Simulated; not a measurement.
Program: an electronic-structure code.

Input file:

```yaml
crystal:
  lattice:
    - [5.345727, 0.0, 0.0]
    - [0.0, 7.56, 0.0]
    - [0.0, 0.0, 18.345727]
  atoms:
    - { symbol: Ce, position: [0.5, 0.25, 0.0545086] }
    - { symbol: Ag, position: [0.0, 0.0, 0.0545086] }
    - { symbol: Ce, position: [1.00270753, 0.25264476, 0.18921823] }
    - { symbol: Ag, position: [0.50734738, -1.03e-05, 0.20174501] }
    - { symbol: Ce, position: [0.48580718, 0.2461264, 0.34288398] }
    - { symbol: Ag, position: [0.96440151, 1.051e-05, 0.32048811] }
    - { symbol: Ce, position: [0.5, 0.75, 0.0545086] }
    - { symbol: Ag, position: [0.0, 0.5, 0.0545086] }
    - { symbol: Ce, position: [1.00272804, 0.74734601, 0.18921815] }
    - { symbol: Ag, position: [0.50410149, 0.49996709, 0.20183037] }
    - { symbol: Ce, position: [0.4858562, 0.75380213, 0.34289756] }
    - { symbol: Ag, position: [0.98359682, 0.4999643, 0.32627889] }
    - { symbol: O, position: [0.36581216, -0.00020367, 0.44970952] }
    - { symbol: H, position: [0.18315037, -0.00034531, 0.43428484] }
    - { symbol: H, position: [0.37227168, -0.00032829, 0.50295483] }
basis:
  ecutwfc: 420.0
kpoints:
  mp_grid: { grid: [3, 2, 1] }
hamiltonian:
  xc: pbe
scf:
  occupations: { method: fermi_dirac, width: 0.15 }
  lower_state_search: "off"
  max_iter: 100
neb:
  images: 3
  f_tol: 0.05
  max_iterations: 8
  order_check: false
  constraints: [{ sites: [0, 1, 6, 7] }]
  final_atoms:
    - { symbol: Ce, position: [0.5, 0.25, 0.0545086] }
    - { symbol: Ag, position: [0.0, 0.0, 0.0545086] }
    - { symbol: Ce, position: [1.00272804, 0.24734601, 0.18921815] }
    - { symbol: Ag, position: [0.50410149, -3.291e-05, 0.20183037] }
    - { symbol: Ce, position: [0.4858562, 0.25380213, 0.34289756] }
    - { symbol: Ag, position: [0.98359682, -3.57e-05, 0.32627889] }
    - { symbol: Ce, position: [0.5, 0.75, 0.0545086] }
    - { symbol: Ag, position: [0.0, 0.5, 0.0545086] }
    - { symbol: Ce, position: [1.00270753, 0.75264476, 0.18921823] }
    - { symbol: Ag, position: [0.50734738, 0.4999897, 0.20174501] }
    - { symbol: Ce, position: [0.48580718, 0.7461264, 0.34288398] }
    - { symbol: Ag, position: [0.96440151, 0.50001051, 0.32048811] }
    - { symbol: O, position: [0.36581216, 0.49979633, 0.44970952] }
    - { symbol: H, position: [0.18315037, 0.49965469, 0.43428484] }
    - { symbol: H, position: [0.37227168, 0.49967171, 0.50295483] }
  spring: -5.0
```

Run as:

```bash
$ dft run input.yaml --threads 4 --pin off --max-ram 10240MiB --backend cpu --events-out ev --progress --plain --runs-dir out
```

Q: Does this input run?

A: The program refused the input.

```
Error: invalid value for `neb.spring`: must be finite and > 0; got -5 eV/Å²
```

The PBE path search behind this (15 atoms in its input) lasted 0.02 s of wall time on 4 threads of AMD EPYC 9R45 (Zen 5). The host was shared with other jobs. The program was a development build.
